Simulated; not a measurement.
# CdMo: one candidate of a structure search

The task: take a trial cell of CdMo to zero force and stress.

Method: DFT PBE, scalar-relativistic, plane waves, PAW.

2 further runs of the same task are left out: 1 that didn't finish, 1 set aside as unsound or not needed.

**1. The structure to begin with**

The structure is cubic, space group Pm-3m (No. 221). Conventional cell: a = 3.582 Å, b = 3.582 Å, c = 3.582 Å, α = 90.00°, β = 90.00°, γ = 90.00°. Around Cd (site symmetry m-3m) lie 8 Mo at 3.10 Å. Mo (site symmetry m-3m) has 8 Cd at 3.10 Å as nearest neighbours.

As a file:

```xyz
2
Lattice="3.5824 0.0000 0.0000 0.0000 3.5824 0.0000 0.0000 0.0000 3.5824" Properties=species:S:1:pos:R:3 pbc="T T T"
Cd    0.0000    0.0000    0.0000
Mo    1.7912    1.7912    1.7912
```

A structure generator made this guess: species swapped into a database cell of NbRu (Pm-3m, No. 221), with Cd on the Nb sites and Mo on the Ru sites. The dimensions are guesses.

**2. Probe: one point on a coarse mesh**

File input.yaml:

```yaml
crystal:
  lattice:
    - [3.58236738, 0.0, 0.0]
    - [0.0, 3.58236738, 0.0]
    - [0.0, 0.0, 3.58236738]
  atoms:
    - { symbol: Cd, position: [0.0, 0.0, 0.0] }
    - { symbol: Mo, position: [0.5, 0.5, 0.5] }
basis:
  ecutwfc: 420
kpoints:
  mp_grid: { grid: [6, 6, 6] }
hamiltonian:
  xc: pbe
scf:
  occupations: { method: gaussian, width: 0.1 }
  lower_state_search: "off"
output:
  forces: true
  stress: true
  eigenvalues: true
```

Started as:

```
> dft run input.yaml --threads 1 --pin off --max-ram 2048MiB --backend cpu --events-out ev --progress --plain --runs-dir out
```

Log:

```text
Warning: RAYON_NUM_THREADS=1 ignored (pool sized by the plan → 1); use --threads N
Engine: dft, x86_64-unknown-linux-gnu
Pseudopotentials: kind: paw
Pseudopotential: Cd, paw, valence charge 20, recommended cutoff 420 eV (normal), Cd.paw
Pseudopotential: Mo, paw, valence charge 14, recommended cutoff 420 eV (normal), Mo.paw
Functional definition: PBE
  parameter kappa = 0.804
  parameter beta = 0.06672455060314922
  exchange = pbe_x(kappa = kappa, mu = beta*pi^2/3)
  correlation = pbe_c(beta = beta)
Crystal: 2 atoms, lattice volume = 45.974 Å³
Basis set: ecut = 420 eV, 895 PW (Γ), exchange–correlation on 48×48×48 points (8 copies of the dense FFT grid, shifted against one another)
Bands: 21, of which v1, the nominal top of the filled ones, is band 17 counted from 1 (16 counted from 0)
Symmetry: 48 space group operations
Space group: Pm-3m (ITA 221), of the structure as read, at distance tolerance 3.6e-5 Å
k-points: 20 of 216
Non-local potential: Cd, projectors of the file, l = 0: 3, l = 1: 2, l = 2: 2, l = 3: 1
Non-local potential: Mo, projectors of the file, l = 0: 3, l = 1: 2, l = 2: 2, l = 3: 1
PAW form: soft (Blöchl's): semilocal exchange-correlation on the pseudo side does not see the compensation charge
PAW one-centre angular grid: Cd, 590 points (default); XC on 64 Gauss nodes
PAW one-centre angular grid: Mo, 590 points (default); XC on 64 Gauss nodes
Initial density: superposition of atomic densities (neutral atoms: chi_scale 0, normalization atom), corrected by the library's trained network
Initial wavefunctions: pseudopotential atomic-orbital guess
Functional: x = pbe(κ = 0.804, μ = 0.2195149727645171), c = pbe(β = 0.06672455060314922)
SCF iter   1: F=—  HF=-13207.945945 eV  |F-HF|=—  |Δ(HF+E_count)|=         —  Δρ=3.18e-3  dr2=3.98e-3  ethr=1.77e-3  ⟨swp⟩=5.3  Hψ=1639  notcnv=0
preconditioner: auto → Kerker (q_TF=auto, 2.594 Å⁻¹)  [metal: Δε(μ)=0.052 eV  Ē_g=7.498 eV  σ=0.100 eV  W_gap=0.28  n_scr=18 (ndim 8)  ℏωp=23.2 eV  f_vac=0.000  D(μ)=3.01/eV (n_scr^D=26)]
SCF iter   2: F=—  HF=-13207.946570 eV  |F-HF|=—  |Δ(HF+E_count)|=   6.25e-4  Δρ=1.66e-3  dr2=7.16e-4  ethr=1.17e-5  ⟨swp⟩=2.1  Hψ=689  notcnv=0
SCF iter   3: F=—  HF=-13207.946502 eV  |F-HF|=—  |Δ(HF+E_count)|=   6.83e-5  Δρ=4.67e-4  dr2=6.94e-5  ethr=2.11e-6  ⟨swp⟩=1.5  Hψ=431  notcnv=0
SCF iter   4: F=—  HF=-13207.946542 eV  |F-HF|=—  |Δ(HF+E_count)|=   4.00e-5  Δρ=9.72e-5  dr2=2.56e-6  ethr=2.04e-7  ⟨swp⟩=1.8  Hψ=452  notcnv=0
iter 5 did not close the SCF: its close was put off for the readings that it lacked (scf_convergence_deferred on its scf_iter line)
SCF iter   5: F=-13207.946543 eV  HF=-13207.946543 eV  |F-HF|=5.11e-9  |Δ(HF+E_count)|=   1.25e-6  Δρ=1.30e-5  dr2=5.86e-8  ethr=7.53e-9  ⟨swp⟩=2.0  Hψ=482  notcnv=0
SCF iter   6: F=-13207.946543 eV  HF=-13207.946543 eV  |F-HF|=3.22e-9  |Δ(HF+E_count)|=   2.32e-8  Δρ=2.93e-6  dr2=5.49e-9  ethr=1.72e-10  ⟨swp⟩=2.5  Hψ=1538  notcnv=0
SCF 1 converged in 6 iterations: F = -13207.946543 eV  dr2 = 5.49e-9
SCF converged after 6 iterations
Free energy (F): -13207.946543 eV
Harris-Foulkes:  -13207.946543 eV  (|F-HF|=3.22e-9)
Internal energy: -13207.931465 eV  (E = F + TS)
E sigma→0 (E₀):  -13207.939004 eV
Entropy (-TS):   -0.015078 eV (-7.539 meV/atom)
Fermi energy:    12.854881 eV
--- Per-component energies (eV) ---
  E_band       = -571.282426
  E_kinetic    = 935.501166
  E_local      = -4202.851367  (includes V_loc(G=0)·N_el)
  E_nonlocal   = 176.247339
  E_hartree    = 1822.345227
  E_xc         = -355.377097
  E_vxc        = -444.086666  (∫ρ·V_xc dr)
  E_paw        = -7282.608280  (= ΣΔE_a)
  E_vpaw       = -680.783021  (= ΣTr[D̂ρ^β])
  E_aug_tail   = 0.000057  (compensation charges beyond the density's cutoff)
  E_ewald      = -4301.188511
  E_smearing   = -0.015078  (= −TS)
  E_closure    = 0.000000  (closes the sum)
  Σ components = -13207.946543   (vs F -13207.946543, Δ=0.00e0)
--- Forces (eV/Å), atoms counted from 1 ---
  atom   1  Cd    -0.00000000    -0.00000000    -0.00000000
  atom   2  Mo     0.00000000     0.00000000     0.00000000
  max |Σ_I F_I| component: 7.89e-30 eV/Å
--- Stress (GPa, compression-positive) ---
      -20.006799       0.000000       0.000000
       -0.000000     -20.006799       0.000000
        0.000000       0.000000     -20.006799
  P = ⅓ Tr σ = -20.0068 GPa (-200.068 kbar)
--- Band table (eV; the first three rows and the last of 20) ---
  k-point 0: bands = ["-89.1873", "-50.2257", "-50.2257", "-50.2257", "-48.1743", "-22.1692", "-22.1692", "-22.1692", "4.6540", "4.6540", "5.0346", "5.0346", "5.0346", "6.1149", "11.7225", "11.7225", "13.6995", "13.6995", "13.6995", "18.1556", "18.1556"]
  k-point 1: bands = ["-89.1873", "-50.2264", "-50.2256", "-50.2256", "-48.1734", "-22.1843", "-22.1681", "-22.1681", "4.6785", "4.7394", "5.0107", "5.0107", "5.0461", "6.4975", "11.7128", "11.7502", "13.3058", "13.3058", "13.6757", "16.4513", "19.0100"]
  k-point 2: bands = ["-89.1872", "-50.2278", "-50.2255", "-50.2255", "-48.1717", "-22.2143", "-22.1659", "-22.1659", "4.7281", "4.9023", "4.9637", "4.9637", "5.0694", "7.6216", "11.1230", "11.6925", "12.7150", "12.7150", "13.6281", "14.8704", "20.9836"]
  k-point 19: bands = ["-89.1870", "-50.2279", "-50.2279", "-50.2279", "-48.1650", "-22.2174", "-22.2174", "-22.2174", "4.7566", "4.7566", "4.7566", "5.2980", "5.2980", "10.7150", "10.7150", "10.7150", "14.3501", "14.3501", "14.5094", "17.6551", "17.6551"]
```

Wall time 2.1 s (1 thread of Intel Xeon at 2.60GHz (Ice Lake), shared host); peak memory 0.35 GiB.

From the probe: pressure -20.0 GPa, largest force 0.00 eV/Å, gap on this mesh none (metal). A cheap, loose relaxation comes first.

**3. Coarse relaxation**

Edit input.yaml of step 2 so:

```diff
@@ -21 +21,6 @@
   eigenvalues: true
+relax:
+  adjacent_minimum: "off"
+  f_tol: 0.04
+  max_steps: 70
+  cell: { stress_tol: 0.4 }
```

Started as:

```
> dft run input.yaml --threads 1 --pin off --max-ram 2048MiB --backend cpu --events-out ev --progress --plain --runs-dir out
```

Log:

```text
Warning: RAYON_NUM_THREADS=1 ignored (pool sized by the plan → 1); use --threads N
[... 9 set-up lines as earlier in the session ...]
Crystal: 2 atoms, lattice volume = 45.974 Å³
Basis set: ecut = 420 eV, 895 PW (Γ), exchange–correlation on 48×48×48 points (8 copies of the dense FFT grid, shifted against one another)
Bands: 21, of which v1, the nominal top of the filled ones, is band 17 counted from 1 (16 counted from 0)
[... 2 set-up lines as earlier in the session ...]
k-points: 20 of 216
[... 8 set-up lines as earlier in the session ...]
SCF iter   1: F=—  HF=-13207.945945 eV  |F-HF|=—  |Δ(HF+E_count)|=         —  Δρ=3.18e-3  dr2=3.98e-3  ethr=1.77e-3  ⟨swp⟩=5.3  Hψ=1639  notcnv=0
preconditioner: auto → Kerker (q_TF=auto, 2.594 Å⁻¹)  [metal: Δε(μ)=0.052 eV  Ē_g=7.498 eV  σ=0.100 eV  W_gap=0.28  n_scr=18 (ndim 8)  ℏωp=23.2 eV  f_vac=0.000  D(μ)=3.01/eV (n_scr^D=26)]
SCF iter   2: F=—  HF=-13207.946572 eV  |F-HF|=—  |Δ(HF+E_count)|=   6.27e-4  Δρ=1.66e-3  dr2=7.16e-4  ethr=1.17e-5  ⟨swp⟩=2.1  Hψ=689  notcnv=0
SCF iter   3: F=—  HF=-13207.946505 eV  |F-HF|=—  |Δ(HF+E_count)|=   6.66e-5  Δρ=4.67e-4  dr2=6.94e-5  ethr=2.11e-6  ⟨swp⟩=1.5  Hψ=432  notcnv=0
SCF iter   4: F=—  HF=-13207.946542 eV  |F-HF|=—  |Δ(HF+E_count)|=   3.66e-5  Δρ=9.72e-5  dr2=2.56e-6  ethr=2.04e-7  ⟨swp⟩=1.8  Hψ=452  notcnv=0
iter 5 did not close the SCF: its close was put off for the readings that it lacked (scf_convergence_deferred on its scf_iter line)
SCF iter   5: F=-13207.946543 eV  HF=-13207.946543 eV  |F-HF|=4.75e-9  |Δ(HF+E_count)|=   1.25e-6  Δρ=1.30e-5  dr2=5.82e-8  ethr=7.53e-9  ⟨swp⟩=2.0  Hψ=482  notcnv=0
SCF iter   6: F=-13207.946543 eV  HF=-13207.946543 eV  |F-HF|=3.20e-9  |Δ(HF+E_count)|=   2.32e-8  Δρ=2.92e-6  dr2=5.47e-9  ethr=1.71e-10  ⟨swp⟩=2.5  Hψ=1540  notcnv=0
SCF 1 converged in 6 iterations: F = -13207.946543 eV  dr2 = 5.47e-9
relax step   1: F+E_penalty+E_count = -13207.94654305 eV  Δ(F+E_penalty+E_count) = +0.000e0 eV  max|allowed force component| = 1.788e-29 eV/Å  Δτ_max = 0.0000 Å  P = -20.007 GPa  Ω = 45.974 Å³  (6 SCF iters, dr2 threshold 1.00e-7 eV, accepted)
Crystal: 2 atoms, lattice volume = 39.573 Å³
Basis set: ecut = 420 eV, 751 PW (Γ), exchange–correlation on 48×48×48 points (8 copies of the dense FFT grid, shifted against one another)
Initial density: handed on by an earlier stage of this run
Initial wavefunctions: those handed on with the density
iter 1 solved again at ethr=1.95e-4 eV; its pass at ethr=3.10e-3 eV (dr2=6.63e-2 eV) is discarded
SCF iter   1: F=—  HF=-13208.645388 eV  |F-HF|=—  |Δ(HF+E_count)|=         —  Δρ=1.14e-2  dr2=6.76e-2  ethr=1.95e-4  ⟨swp⟩=1.0  Hψ=2170  notcnv=0
preconditioner: auto → Kerker (q_TF=auto, 2.660 Å⁻¹)  [metal: Δε(μ)=0.062 eV  Ē_g=8.226 eV  σ=0.100 eV  W_gap=0.34  n_scr=18 (ndim 8)  ℏωp=25.0 eV  f_vac=0.000  D(μ)=2.44/eV (n_scr^D=26)]
SCF iter   2: F=—  HF=-13208.629903 eV  |F-HF|=—  |Δ(HF+E_count)|=   1.55e-2  Δρ=5.15e-3  dr2=1.19e-2  ethr=1.95e-4  ⟨swp⟩=2.0  Hψ=508  notcnv=0
SCF iter   3: F=—  HF=-13208.627512 eV  |F-HF|=—  |Δ(HF+E_count)|=   2.39e-3  Δρ=1.49e-3  dr2=5.38e-4  ethr=3.50e-5  ⟨swp⟩=2.1  Hψ=584  notcnv=0
SCF iter   4: F=—  HF=-13208.627564 eV  |F-HF|=—  |Δ(HF+E_count)|=   5.21e-5  Δρ=2.37e-4  dr2=1.82e-5  ethr=1.58e-6  ⟨swp⟩=2.0  Hψ=724  notcnv=0
SCF iter   5: F=—  HF=-13208.627587 eV  |F-HF|=—  |Δ(HF+E_count)|=   2.32e-5  Δρ=1.16e-4  dr2=3.18e-6  ethr=5.34e-8  ⟨swp⟩=2.0  Hψ=686  notcnv=0
SCF iter   6: F=-13208.627587 eV  HF=-13208.627587 eV  |F-HF|=2.64e-8  |Δ(HF+E_count)|=   2.92e-7  Δρ=2.06e-5  dr2=1.56e-7  ethr=5.88e-10  ⟨swp⟩=3.0  Hψ=1702  notcnv=0
SCF 2 converged in 6 iterations: F = -13208.627587 eV  dr2 = 1.56e-7
relax step   2: F+E_penalty+E_count = -13208.62758713 eV  Δ(F+E_penalty+E_count) = -6.810e-1 eV  max|allowed force component| = 3.155e-30 eV/Å  Δτ_max = 0.0000 Å  P = -12.457 GPa  Ω = 39.573 Å³  energy of the carried Pulay correction = +1.756e-3 eV  (6 SCF iters, dr2 threshold 2.00e-7 eV, accepted)
Crystal: 2 atoms, lattice volume = 33.795 Å³
Basis set: ecut = 420 eV, 691 PW (Γ), exchange–correlation on 48×48×48 points (8 copies of the dense FFT grid, shifted against one another)
iter 1 solved again at ethr=1.25e-4 eV; its pass at ethr=3.10e-3 eV (dr2=4.24e-2 eV) is discarded
SCF iter   1: F=—  HF=-13208.789070 eV  |F-HF|=—  |Δ(HF+E_count)|=         —  Δρ=1.16e-2  dr2=4.30e-2  ethr=1.25e-4  ⟨swp⟩=1.0  Hψ=2198  notcnv=0
preconditioner: auto → none  [metal: Δε(μ)=0.088 eV  Ē_g=9.132 eV  σ=0.100 eV  W_gap=0.45  n_scr=6 (ndim 8)  ℏωp=27.1 eV  f_vac=0.000  D(μ)=1.67/eV (n_scr^D=18)]
SCF iter   2: F=—  HF=-13208.777002 eV  |F-HF|=—  |Δ(HF+E_count)|=   1.21e-2  Δρ=4.29e-3  dr2=2.47e-3  ethr=1.25e-4  ⟨swp⟩=2.0  Hψ=676  notcnv=0
SCF iter   3: F=—  HF=-13208.776359 eV  |F-HF|=—  |Δ(HF+E_count)|=   6.42e-4  Δρ=1.72e-3  dr2=4.65e-4  ethr=7.27e-6  ⟨swp⟩=2.4  Hψ=835  notcnv=0
SCF iter   4: F=—  HF=-13208.776349 eV  |F-HF|=—  |Δ(HF+E_count)|=   1.03e-5  Δρ=5.52e-4  dr2=7.47e-5  ethr=1.37e-6  ⟨swp⟩=2.0  Hψ=564  notcnv=0
SCF iter   5: F=—  HF=-13208.776368 eV  |F-HF|=—  |Δ(HF+E_count)|=   1.89e-5  Δρ=1.28e-4  dr2=1.58e-6  ethr=2.20e-7  ⟨swp⟩=2.5  Hψ=579  notcnv=0
SCF iter   6: F=-13208.776369 eV  HF=-13208.776369 eV  |F-HF|=1.55e-8  |Δ(HF+E_count)|=   1.22e-6  Δρ=1.71e-5  dr2=2.43e-8  ethr=5.88e-10  ⟨swp⟩=5.5  Hψ=1783  notcnv=0
SCF 3 converged in 6 iterations: F = -13208.776369 eV  dr2 = 2.43e-8
relax step   3: F+E_penalty+E_count = -13208.77636919 eV  Δ(F+E_penalty+E_count) = -1.488e-1 eV  max|allowed force component| = 1.420e-29 eV/Å  Δτ_max = 0.0000 Å  P = +7.499 GPa  Ω = 33.795 Å³  energy of the carried Pulay correction = +3.585e-3 eV  (6 SCF iters, dr2 threshold 2.00e-7 eV, accepted)
Crystal: 2 atoms, lattice volume = 35.549 Å³
Basis set: ecut = 420 eV, 739 PW (Γ), exchange–correlation on 48×48×48 points (8 copies of the dense FFT grid, shifted against one another)
iter 1 solved again at ethr=1.39e-5 eV; its pass at ethr=3.10e-3 eV (dr2=4.74e-3 eV) is discarded
SCF iter   1: F=—  HF=-13208.812171 eV  |F-HF|=—  |Δ(HF+E_count)|=         —  Δρ=3.83e-3  dr2=4.94e-3  ethr=1.39e-5  ⟨swp⟩=1.0  Hψ=2182  notcnv=0
preconditioner: auto → Kerker (q_TF=auto, 2.708 Å⁻¹)  [metal: Δε(μ)=0.086 eV  Ē_g=8.869 eV  σ=0.100 eV  W_gap=0.44  n_scr=18 (ndim 8)  ℏωp=26.4 eV  f_vac=0.000  D(μ)=1.83/eV (n_scr^D=18)]
SCF iter   2: F=—  HF=-13208.810988 eV  |F-HF|=—  |Δ(HF+E_count)|=   1.18e-3  Δρ=1.80e-3  dr2=1.08e-3  ethr=1.39e-5  ⟨swp⟩=2.0  Hψ=516  notcnv=0
SCF iter   3: F=—  HF=-13208.810744 eV  |F-HF|=—  |Δ(HF+E_count)|=   2.44e-4  Δρ=5.44e-4  dr2=7.87e-5  ethr=3.18e-6  ⟨swp⟩=2.0  Hψ=576  notcnv=0
SCF iter   4: F=—  HF=-13208.810787 eV  |F-HF|=—  |Δ(HF+E_count)|=   4.28e-5  Δρ=1.43e-4  dr2=4.48e-6  ethr=2.32e-7  ⟨swp⟩=2.0  Hψ=517  notcnv=0
SCF iter   5: F=-13208.810787 eV  HF=-13208.810787 eV  |F-HF|=4.82e-8  |Δ(HF+E_count)|=   2.20e-7  Δρ=2.86e-5  dr2=1.62e-7  ethr=5.88e-10  ⟨swp⟩=2.7  Hψ=1633  notcnv=0
SCF 4 converged in 5 iterations: F = -13208.810787 eV  dr2 = 1.62e-7
relax step   4: F+E_penalty+E_count = -13208.81078741 eV  Δ(F+E_penalty+E_count) = -3.442e-2 eV  max|allowed force component| = 2.126e-30 eV/Å  Δτ_max = 0.0000 Å  P = -0.705 GPa  Ω = 35.549 Å³  energy of the carried Pulay correction = +3.002e-3 eV  (5 SCF iters, dr2 threshold 2.00e-7 eV, accepted)
Crystal: 2 atoms, lattice volume = 35.379 Å³
iter 1 solved again at ethr=8.93e-8 eV; its pass at ethr=3.10e-3 eV (dr2=3.04e-5 eV) is discarded
SCF iter   1: F=—  HF=-13208.811217 eV  |F-HF|=—  |Δ(HF+E_count)|=         —  Δρ=3.66e-4  dr2=4.43e-5  ethr=8.93e-8  ⟨swp⟩=2.0  Hψ=2096  notcnv=0
preconditioner: auto → Kerker (q_TF=auto, 2.710 Å⁻¹)  [metal: Δε(μ)=0.085 eV  Ē_g=8.871 eV  σ=0.100 eV  W_gap=0.44  n_scr=18 (ndim 8)  ℏωp=26.5 eV  f_vac=0.000  D(μ)=1.82/eV (n_scr^D=18)]
SCF iter   2: F=—  HF=-13208.811227 eV  |F-HF|=—  |Δ(HF+E_count)|=   9.90e-6  Δρ=1.70e-4  dr2=9.08e-6  ethr=8.93e-8  ⟨swp⟩=2.1  Hψ=551  notcnv=0
SCF iter   3: F=—  HF=-13208.811225 eV  |F-HF|=—  |Δ(HF+E_count)|=   2.15e-6  Δρ=4.86e-5  dr2=6.11e-7  ethr=2.67e-8  ⟨swp⟩=2.0  Hψ=584  notcnv=0
SCF iter   4: F=-13208.811225 eV  HF=-13208.811225 eV  |F-HF|=5.00e-9  |Δ(HF+E_count)|=   3.17e-9  Δρ=1.32e-5  dr2=3.39e-8  ethr=5.88e-10  ⟨swp⟩=4.2  Hψ=1395  notcnv=0
SCF 5 converged in 4 iterations: F = -13208.811225 eV  dr2 = 3.39e-8
relax step   5: F+E_penalty+E_count = -13208.81122464 eV  Δ(F+E_penalty+E_count) = -4.372e-4 eV  max|allowed force component| = 2.630e-30 eV/Å  Δτ_max = 0.0000 Å  P = -0.008 GPa  Ω = 35.379 Å³  energy of the carried Pulay correction = +3.057e-3 eV  (4 SCF iters, dr2 threshold 2.00e-7 eV, accepted)
Initial wavefunctions: pseudopotential atomic-orbital guess (no wavefunctions were taken with the density)
iter 1 solved again at ethr=4.14e-8 eV; its pass at ethr=3.10e-3 eV (dr2=1.41e-5 eV) is discarded
SCF iter   1: F=—  HF=-13208.808734 eV  |F-HF|=—  |Δ(HF+E_count)|=         —  Δρ=5.31e-4  dr2=1.48e-5  ethr=4.14e-8  ⟨swp⟩=3.0  Hψ=2790  notcnv=0
preconditioner: auto → Kerker (q_TF=auto, 2.710 Å⁻¹)  [metal: Δε(μ)=0.085 eV  Ē_g=8.873 eV  σ=0.100 eV  W_gap=0.44  n_scr=18 (ndim 8)  ℏωp=26.5 eV  f_vac=0.000  D(μ)=1.82/eV (n_scr^D=18)]
SCF iter   2: F=—  HF=-13208.808770 eV  |F-HF|=—  |Δ(HF+E_count)|=   3.55e-5  Δρ=2.67e-4  dr2=4.25e-6  ethr=4.14e-8  ⟨swp⟩=2.0  Hψ=660  notcnv=0
SCF iter   3: F=—  HF=-13208.808735 eV  |F-HF|=—  |Δ(HF+E_count)|=   3.48e-5  Δρ=6.31e-5  dr2=2.91e-7  ethr=1.25e-8  ⟨swp⟩=2.9  Hψ=694  notcnv=0
SCF iter   4: F=—  HF=-13208.808764 eV  |F-HF|=—  |Δ(HF+E_count)|=   2.87e-5  Δρ=6.25e-6  dr2=5.05e-9  ethr=8.55e-10  ⟨swp⟩=2.0  Hψ=559  notcnv=0
SCF iter   5: F=-13208.808764 eV  HF=-13208.808764 eV  |F-HF|=5.28e-11  |Δ(HF+E_count)|=   3.69e-9  Δρ=8.69e-7  dr2=1.63e-10  ethr=3.76e-12  ⟨swp⟩=4.0  Hψ=1346  notcnv=0
SCF 6 converged in 5 iterations: F = -13208.808764 eV  dr2 = 1.63e-10
relax step   6: F+E_penalty+E_count = -13208.80876363 eV  Δ(F+E_penalty+E_count) = +2.461e-3 eV  max|allowed force component| = 7.231e-30 eV/Å  Δτ_max = 0.0000 Å  P = -0.041 GPa  Ω = 35.379 Å³  stress off target by 4.14e-2 GPa  SCF on the basis re-selected at this cell (its energy is not comparable with the rows above)  (5 SCF iters)
basis re-selected at this cell: Δ(F+E_penalty+E_count) = +2.461e-3 eV, ΔP = -0.033 GPa vs the last step (what re-selecting the basis moved, of the pressure what is left beyond the Pulay correction that the steps carried, after the strain that the cell walked since its last selection, with what the two solves' SCF thresholds leave and, on support functions, any second-order correction that the steps lacked; it is no measure of the basis error at this ecutwfc). This SCF's stress stands 4.14e-2 GPa from its target on what of the cell is left free (relax.cell.stress_tol is 4.00e-1 GPa) and its largest allowed force component is 7.23e-30 eV/Å (relax.f_tol is 4.00e-2 eV/Å): within both
SCF converged after 5 iterations
Free energy (F): -13208.808764 eV
Harris-Foulkes:  -13208.808764 eV  (|F-HF|=5.28e-11)
Internal energy: -13208.799681 eV  (E = F + TS)
E sigma→0 (E₀):  -13208.804222 eV
Entropy (-TS):   -0.009082 eV (-4.541 meV/atom)
Fermi energy:    17.901973 eV
--- Per-component energies (eV) ---
  E_band       = -410.839900
  E_kinetic    = 944.405565
  E_local      = -3584.604589  (includes V_loc(G=0)·N_el)
  E_nonlocal   = 174.792895
  E_hartree    = 1592.015199
  E_xc         = -360.452994
  E_vxc        = -451.040150  (∫ρ·V_xc dr)
  E_paw        = -7281.296288  (= ΣΔE_a)
  E_vpaw       = -678.424172  (= ΣTr[D̂ρ^β])
  E_aug_tail   = 0.000045  (compensation charges beyond the density's cutoff)
  E_ewald      = -4693.659513
  E_smearing   = -0.009082  (= −TS)
  E_closure    = 0.000000  (closes the sum)
  Σ components = -13208.808764   (vs F -13208.808764, Δ=0.00e0)
--- Forces (eV/Å), atoms counted from 1 ---
  atom   1  Cd    -0.00000000     0.00000000    -0.00000000
  atom   2  Mo     0.00000000     0.00000000     0.00000000
  max |Σ_I F_I| component: 7.30e-30 eV/Å
--- Stress (GPa, compression-positive) ---
       -0.041361      -0.000000       0.000000
       -0.000000      -0.041361      -0.000000
        0.000000      -0.000000      -0.041361
  P = ⅓ Tr σ = -0.0414 GPa (-0.414 kbar)
--- Band table (eV; the first three rows and the last of 20) ---
  k-point 0: bands = ["-84.5426", "-45.5767", "-45.5767", "-45.5767", "-42.9254", "-16.9184", "-16.9184", "-16.9184", "8.8689", "8.8689", "9.6444", "9.6444", "9.6444", "9.7221", "16.4080", "16.4080", "19.2588", "19.2588", "19.2588", "24.1681", "24.1681"]
  k-point 1: bands = ["-84.5425", "-45.5797", "-45.5765", "-45.5765", "-42.9219", "-16.9621", "-16.9154", "-16.9154", "8.9278", "9.0286", "9.6088", "9.6088", "9.6700", "10.2074", "16.3304", "16.4717", "18.5948", "18.5948", "19.1951", "22.4656", "25.3939"]
  k-point 2: bands = ["-84.5423", "-45.5856", "-45.5761", "-45.5761", "-42.9148", "-17.0487", "-16.9096", "-16.9096", "9.0501", "9.3317", "9.5396", "9.5396", "9.7221", "11.6137", "15.8254", "16.1679", "17.6660", "17.6660", "19.0674", "20.7872", "28.0093"]
  k-point 19: bands = ["-84.5414", "-45.5851", "-45.5851", "-45.5851", "-42.8909", "-17.0539", "-17.0539", "-17.0539", "9.1889", "9.1889", "9.1889", "10.1334", "10.1334", "14.8029", "14.8029", "14.8029", "20.1789", "20.1789", "20.6277", "23.9922", "23.9922"]
--- Relaxed structure (5 steps of the walk, 5 accepted, 1 SCFs on fresh bases) ---
  F+E_penalty+E_count = -13208.80876363 eV   max|allowed force component| = 7.231e-30 eV/Å   (the final SCF, on the basis selected at the relaxed cell)
  cell:  # Å, volume = 35.3786 Å³
    - [3.2828195941213596, 1.7674419593803697e-33, 1.3962992096807463e-33]
    - [-2.868833146326819e-34, 3.2828195941213596, -5.135813185032629e-34]
    - [1.3962992096807463e-33, -5.135813185032629e-34, 3.2828195941213596]
  atoms:
    - { symbol: Cd, position: [3.0559803312349366e-48, -8.960229089169059e-36, 1.7920458178387013e-35] }
    - { symbol: Mo, position: [0.5, 0.5, 0.5] }
```

It took 5.5 s on 1 thread of Intel Xeon at 2.60GHz (Ice Lake), shared host; peak memory 0.38 GiB.

Relaxation path:

```
step  E - E(step 1) (eV/cell)  largest force component (eV/Å)  pressure (GPa)  volume (Å³)
   1                   0.0000                          0.0000          -20.01        45.97
   2                  -0.6810                          0.0000          -12.46        39.57
   3                  -0.8298                          0.0000            7.50        33.79
   4                  -0.8642                          0.0000           -0.71        35.55
   5                  -0.8647                          0.0000           -0.01        35.38
   6                  -0.8622                          0.0000           -0.04        35.38
```

Step 1 is the start. Step 6 repeats the geometry before it on a plane-wave basis chosen anew for that cell, so its energy need not be comparable with the rows above.

|  | before | after | change |
| --- | --- | --- | --- |
| a (Å) | 3.582 | 3.283 | -8.4 % |
| b (Å) | 3.582 | 3.283 | -8.4 % |
| c (Å) | 3.582 | 3.283 | -8.4 % |
| volume (Å³/atom) | 22.99 | 17.69 | -23.0 % |
| shortest distance (Å) | 3.102 | 2.843 | -8.4 % |
| space group (0.01 Å) | Pm-3m | Pm-3m | same |

The run keeps the 48 symmetry operations of the start, so it could not have lowered the symmetry.

[end of part 1 of 2]
